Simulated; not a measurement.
# PIr2: from the listed structure to its properties, part 2 of 2

Aim: for PIr2, find the equilibrium cell and compute bands, density of states and charges.

DFT LDA, scalar-relativistic, plane waves, PAW.

### 4 Bands, states and charges

The COD entry's cell or inner coordinates are ideal or old and differ from later refinements, so a difference from it is no clean test against experiment.

File input.yaml:

```yaml
crystal:
  lattice:
    - [0.0, 2.7526803332, 2.7526803332]
    - [2.7526803332, 0.0, 2.7526803332]
    - [2.7526803332, 2.7526803332, 0.0]
  atoms:
    - { symbol: P, position: [0.0, 0.0, 0.0] }
    - { symbol: Ir, position: [0.25, 0.25, 0.25] }
    - { symbol: Ir, position: [0.75, 0.75, 0.75] }
basis:
  ecutwfc: 420
kpoints:
  mp_grid: { grid: [14, 14, 14] }
  band_path:
    path:
      - [[0.0, 0.0, 0.0], [0.5, 0.0, 0.5], [0.625, 0.25, 0.625]]
      - [[0.375, 0.375, 0.75], [0.0, 0.0, 0.0], [0.5, 0.5, 0.5], [0.5, 0.25, 0.75], [0.5, 0.0, 0.5]]
    npoints: 14
hamiltonian:
  xc: lda
scf:
  occupations: { method: gaussian, width: 0.1 }
  n_extra_bands: 7
output:
  forces: true
  stress: true
  eigenvalues: true
  populations: true
  dos: { projected: true, de: 0.02, nscf_kmesh: { grid: [21, 21, 21] } }
  bader: true
  write_density: true
  write_potential: true
  elf: true
  volumetric_format: npy
```

Started as:

```sh
dft run input.yaml --threads 1 --pin off --max-ram 2560MiB --backend cpu --events-out ev --progress --plain --runs-dir out
```

What it wrote:

```text
Warning: RAYON_NUM_THREADS=1 ignored (pool sized by the plan → 1); use --threads N
scf.n_extra_bands = 7 over 20 filled bands (N_el = 39.0): the run solves 27 bands
Engine: dft, aarch64-unknown-linux-gnu
Pseudopotentials: kind: paw
Pseudopotential: P, paw, valence charge 5, recommended cutoff 420 eV (normal), P.paw
Pseudopotential: Ir, paw, valence charge 17, recommended cutoff 420 eV (normal), Ir.paw
Functional definition: SPW92
  exchange = slater_x
  correlation = pw_c
Crystal: 3 atoms, lattice volume = 41.715 Å³
Basis set: ecut = 420 eV, 869 PW (Γ)
Bands: 27, of which v1, the nominal top of the filled ones, is band 20 counted from 1 (19 counted from 0)
Symmetry: 48 space group operations
Space group: Fm-3m (ITA 225), of the structure as read, at distance tolerance 3.5e-5 Å
k-points: 104 of 2744
Non-local potential: P, projectors of the file, l = 0: 2, l = 1: 2, l = 2: 2
Non-local potential: Ir, projectors of the file, l = 0: 3, l = 1: 2, l = 2: 2, l = 3: 1
PAW form: soft (Blöchl's): semilocal exchange-correlation on the pseudo side does not see the compensation charge
PAW frozen core: P, regenerated for the run's functional, and the local potential with it (the file was generated under x = pbe(κ = 0.804, μ = 0.2195149727645171), c = pbe(β = 0.06672455060314922))
PAW frozen core: Ir, regenerated for the run's functional, and the local potential with it (the file was generated under x = pbe(κ = 0.804, μ = 0.2195149727645171), c = pbe(β = 0.06672455060314922))
PAW one-centre angular grid: P, 110 points (default); XC on 64 Gauss nodes
PAW one-centre angular grid: Ir, 590 points (default); XC on 64 Gauss nodes
Initial density: superposition of atomic densities (neutral atoms: chi_scale 0, normalization atom), corrected by the library's trained network
Initial wavefunctions: pseudopotential atomic-orbital guess
Functional: x = slater, c = lda
SCF iter   1: F=—  HF=-24054.085559 eV  |F-HF|=—  |Δ(HF+E_count)|=         —  Δρ=6.34e-3  dr2=8.56e-3  ethr=1.77e-3  ⟨swp⟩=5.4  Hψ=12538  notcnv=0  defer=31
preconditioner: auto → Kerker (q_TF=auto, 2.698 Å⁻¹)  [metal: Δε(μ)=0.043 eV  Ē_g=10.891 eV  σ=0.100 eV  W_gap=0.23  n_scr=14 (ndim 8)  ℏωp=27.6 eV  f_vac=0.002  D(μ)=0.62/eV (n_scr^D=0)]
SCF iter   2: F=—  HF=-24054.085107 eV  |F-HF|=—  |Δ(HF+E_count)|=   4.53e-4  Δρ=3.39e-3  dr2=1.90e-3  ethr=2.20e-5  ⟨swp⟩=2.1  Hψ=4431  notcnv=0  defer=33
SCF iter   3: F=—  HF=-24054.084838 eV  |F-HF|=—  |Δ(HF+E_count)|=   2.68e-4  Δρ=6.30e-4  dr2=1.61e-4  ethr=4.87e-6  ⟨swp⟩=1.0  Hψ=2660  notcnv=0  defer=33
SCF iter   4: F=—  HF=-24054.084797 eV  |F-HF|=—  |Δ(HF+E_count)|=   4.10e-5  Δρ=2.02e-4  dr2=1.60e-5  ethr=4.14e-7  ⟨swp⟩=2.0  Hψ=3307  notcnv=0  defer=33
SCF iter   5: F=—  HF=-24054.084795 eV  |F-HF|=—  |Δ(HF+E_count)|=   1.82e-6  Δρ=1.73e-5  dr2=8.36e-8  ethr=4.11e-8  ⟨swp⟩=2.1  Hψ=3527  notcnv=0  defer=33
SCF iter   6: F=-24054.084795 eV  HF=-24054.084795 eV  |F-HF|=5.55e-9  |Δ(HF+E_count)|=  7.71e-10  Δρ=5.43e-6  dr2=1.92e-8  ethr=2.14e-10  ⟨swp⟩=10.1  Hψ=18070  notcnv=0
SCF 1 converged in 6 iterations: F = -24054.084795 eV  dr2 = 1.92e-8
NSCF: frozen V_eff on 86 k-points
NSCF: frozen V_eff on 286 k-points
SCF converged after 6 iterations
Free energy (F): -24054.084795 eV
Harris-Foulkes:  -24054.084795 eV  (|F-HF|=5.55e-9)
Internal energy: -24054.081644 eV  (E = F + TS)
E sigma→0 (E₀):  -24054.083220 eV
Entropy (-TS):   -0.003152 eV (-1.051 meV/atom)
Fermi energy:    20.829558 eV
--- Per-component energies (eV) ---
  E_band       = -257.165206
  E_kinetic    = 1333.669382
  E_local      = -2847.923529  (includes V_loc(G=0)·N_el)
  E_nonlocal   = 193.144491
  E_hartree    = 1108.984349
  E_xc         = -599.149142
  E_vxc        = -667.395633  (∫ρ·V_xc dr)
  E_paw        = -18447.847932  (= ΣΔE_a)
  E_vpaw       = -486.623544  (= ΣTr[D̂ρ^β])
  E_aug_tail   = 0.000099  (compensation charges beyond the density's cutoff)
  E_ewald      = -4795.899916
  E_core_change = 0.940556  (= ΣΔE_core)
  E_smearing   = -0.003152  (= −TS)
  E_closure    = -0.000000  (closes the sum)
  Σ components = -24054.084795   (vs F -24054.084795, Δ=0.00e0)
--- Forces (eV/Å), atoms counted from 1 ---
  atom   1  P     -0.00000000    -0.00000000    -0.00000000
  atom   2  Ir    -0.00000000     0.00000000    -0.00000000
  atom   3  Ir    -0.00000000    -0.00000000    -0.00000000
  max |Σ_I F_I| component: 6.48e-17 eV/Å
--- Stress (GPa, compression-positive) ---
        0.002813      -0.000000       0.000000
       -0.000000       0.002813      -0.000000
       -0.000000      -0.000000       0.002813
  P = ⅓ Tr σ = 0.0028 GPa (0.028 kbar)
--- Band table (eV; the first three rows and the last of 104) ---
  k-point 0: bands = ["-71.4584", "-71.4024", "-28.4655", "-28.4655", "-28.4655", "-28.1646", "-28.1646", "-28.1646", "6.2196", "13.0991", "13.0991", "13.0991", "14.7227", "14.7227", "20.2834", "20.2834", "20.2834", "21.2141", "22.4945", "22.4945", "25.3150", "25.3150", "25.3150", "25.8536", "25.8536", "25.8536", "32.7901"]
  k-point 1: bands = ["-71.4577", "-71.4031", "-28.4624", "-28.4620", "-28.4620", "-28.1692", "-28.1686", "-28.1686", "6.2874", "13.0708", "13.1440", "13.1440", "14.7816", "14.7816", "20.1353", "20.1918", "20.1918", "21.3864", "22.2003", "22.2003", "24.7579", "25.2366", "25.2366", "25.9450", "26.2534", "26.2534", "33.2021"]
  k-point 2: bands = ["-71.4556", "-71.4052", "-28.4532", "-28.4514", "-28.4514", "-28.1826", "-28.1803", "-28.1803", "6.4834", "13.0023", "13.2752", "13.2752", "14.9574", "14.9574", "19.7388", "19.9223", "19.9223", "21.5305", "21.5305", "21.8656", "23.5067", "25.2000", "25.2000", "26.1680", "27.0210", "27.0210", "33.2571"]
  k-point 103: bands = ["-71.4324", "-71.4283", "-28.5395", "-28.5270", "-28.3641", "-28.2799", "-28.1180", "-28.1098", "8.3136", "12.7981", "13.4924", "15.1260", "16.2677", "16.4559", "16.6761", "18.1493", "18.3771", "18.9488", "19.4372", "19.8815", "22.6842", "22.6924", "27.7827", "28.5169", "28.7433", "29.5749", "32.6355"]
--- Löwdin populations: 3 sites ---
  site symbol       q [e]
     0      P      4.8901
     1     Ir     16.7942
     2     Ir     16.7942
  spilling = 0.013372 (of n_electrons = 39.000000)
--- Bader charges: 3 sites ---
  site symbol  charge [e]  shift [e]
     0      P      0.4091     0.0040
     1     Ir     -0.2046     0.0020
     2     Ir     -0.2045     0.0020
  estimated error of the sums over rays = 5.4e-4 e
```

Wall time 35 s (1 thread of Arm Neoverse V2, shared host); peak memory 0.42 GiB.

Per atom:

```
atom  Löwdin electrons  Bader charge (e)  Bader volume (Å³)
  P1              4.89             +0.41                9.7
 Ir2             16.79             -0.20               16.0
 Ir3             16.79             -0.20               16.0
```

The Löwdin counts miss 0.52 of the 39 electrons, which the atomic orbitals do not span, so they are no charges.

From bands.tsv, the levels nearest the Fermi level at the path's corners, in eV from the Fermi level:

```tsv
point	band 17	band 18	band 19	band 20	band 21	band 22	band 23	band 24
Γ	-0.55	0.39	1.67	1.67	4.49	4.49	4.49	5.02
X	-2.50	-0.90	-0.90	-0.05	1.51	1.76	5.51	6.64
U	-2.22	-2.04	-1.30	-0.88	1.92	2.05	5.44	8.19
K	-2.22	-2.04	-1.30	-0.88	1.92	2.05	5.44	8.19
Γ	-0.55	0.39	1.67	1.67	4.49	4.49	4.49	5.02
L	-2.89	-2.70	-2.70	-2.57	3.86	4.52	4.52	8.20
W	-2.62	-1.81	-1.42	-1.03	1.87	1.87	7.42	7.42
X	-2.50	-0.90	-0.90	-0.05	1.51	1.76	5.51	6.64
```

Counts of states by energy window (eV from the Fermi level), total and by projection:

```
from  to  total  P 3p  Ir 6s  Ir 5d
  -8  -7   1.61  0.72   0.24   0.63
  -7  -6   2.43  1.06   0.13   1.21
  -6  -5   1.88  0.31   0.01   1.51
  -5  -4   3.35  0.30   0.04   2.83
  -4  -3   1.62  0.09   0.05   1.42
  -3  -2   3.74  0.11   0.11   3.40
  -2  -1   3.12  0.09   0.12   2.73
  -1   0   2.03  0.13   0.07   1.69
   0   1   0.60  0.08   0.05   0.38
   1   2   1.36  0.23   0.09   0.88
   2   3   2.01  0.48   0.18   1.08
   3   4   1.09  0.41   0.11   0.40
   4   5   0.98  0.33   0.21   0.24
   5   6   1.05  0.13   0.43   0.14
```

Below -8 eV lie 19 or so more states.

Axes a, b and c in the maps are those of this run's conventional cell (a, b, c = 5.505, 5.505, 5.505 Å).

Density in a lattice plane of the grid's cell (edges 5.51 and 5.51 Å, at 0.250 of the third edge), which holds Ir.

Ten even steps from '0' (0.22 e/Å³) to '9' (8.95 e/Å³):
```
000000000000000000000000
000001110000000001110000
000135553100000135553100
000268986200000268986200
001379997310001379997310
000268986200000268986200
000135553100000135553100
000001110000000001110000
000000000000000000000000
000000000000000000000000
000000000000000000000000
000001110000000001110000
000135553100000135553100
000268986200000268986200
001379997310001379997310
000268986200000268986200
000135553100000135553100
000001110000000001110000
000000000000000000000000
000000000000000000000000
```
Columns run along the first of these edges and rows up along the second, over one cell in 24 and 20 even steps from the bottom left corner. Atoms in the plane (fractional): Ir at (0.25, 0.25), Ir at (0.75, 0.75), Ir at (0.25, 0.75), Ir at (0.75, 0.25).

ELF in the same plane.

Ten even steps from '0' (0.25) to '9' (0.65):
```
000000000000000000000000
000123332100000123332100
101489997410101489997410
201698689610201698689610
201695059610201695059610
201698689610201698689610
101479998410101479998410
000123332100000123332100
000000000000000000000000
000112221100000112221100
000000000000000000000000
000123332100000123332100
101489997410101489997410
201698689610201698689610
201695059610201695059610
201698689610201698689610
101479998410101479998410
000123332100000123332100
000000000000000000000000
000112221100000112221100
```
Columns run along the first of these edges and rows up along the second, over one cell in 24 and 20 even steps from the bottom left corner. Atoms in the plane (fractional): Ir at (0.25, 0.25), Ir at (0.75, 0.75), Ir at (0.25, 0.75), Ir at (0.75, 0.25).

Both are smooth fields of the valence electrons: close to the nuclei they are not physical.

Outside the cores ELF peaks at 0.72 on the P–Ir line, 0.8 Å from P.

### 5 Summary of results

What follows sums up all 2 parts. Changes of volume or cell count from the first structure of part 1.

| quantity | value |
| --- | --- |
| relaxed cell (conventional) | a = 5.505 Å, b = 5.505 Å, c = 5.505 Å, α = 90.00°, β = 90.00°, γ = 90.00° |
| space group (0.01 Å) | Fm-3m (No. 225) |
| volume | 13.91 Å³/atom |
| formation energy (elements from runs with the same settings, not shown) | -0.44 eV/atom |
| gap | none (metal) |
| states at the Fermi level | 0.78 per eV per cell |
| Bader charges | P +0.41, Ir -0.20 e |

In words: The cell shrank by 1.6 % in volume on relaxing. LDA usually gives cells that are too small. There is no gap at this level. Of the projected weight within 0.25 eV of the Fermi level, the largest part is Ir 5d (79 %). Charge transfer between the atoms is moderate (Bader charges up to 0.4 e). These runs have no spin-orbit coupling; with Ir it would split and shift bands.
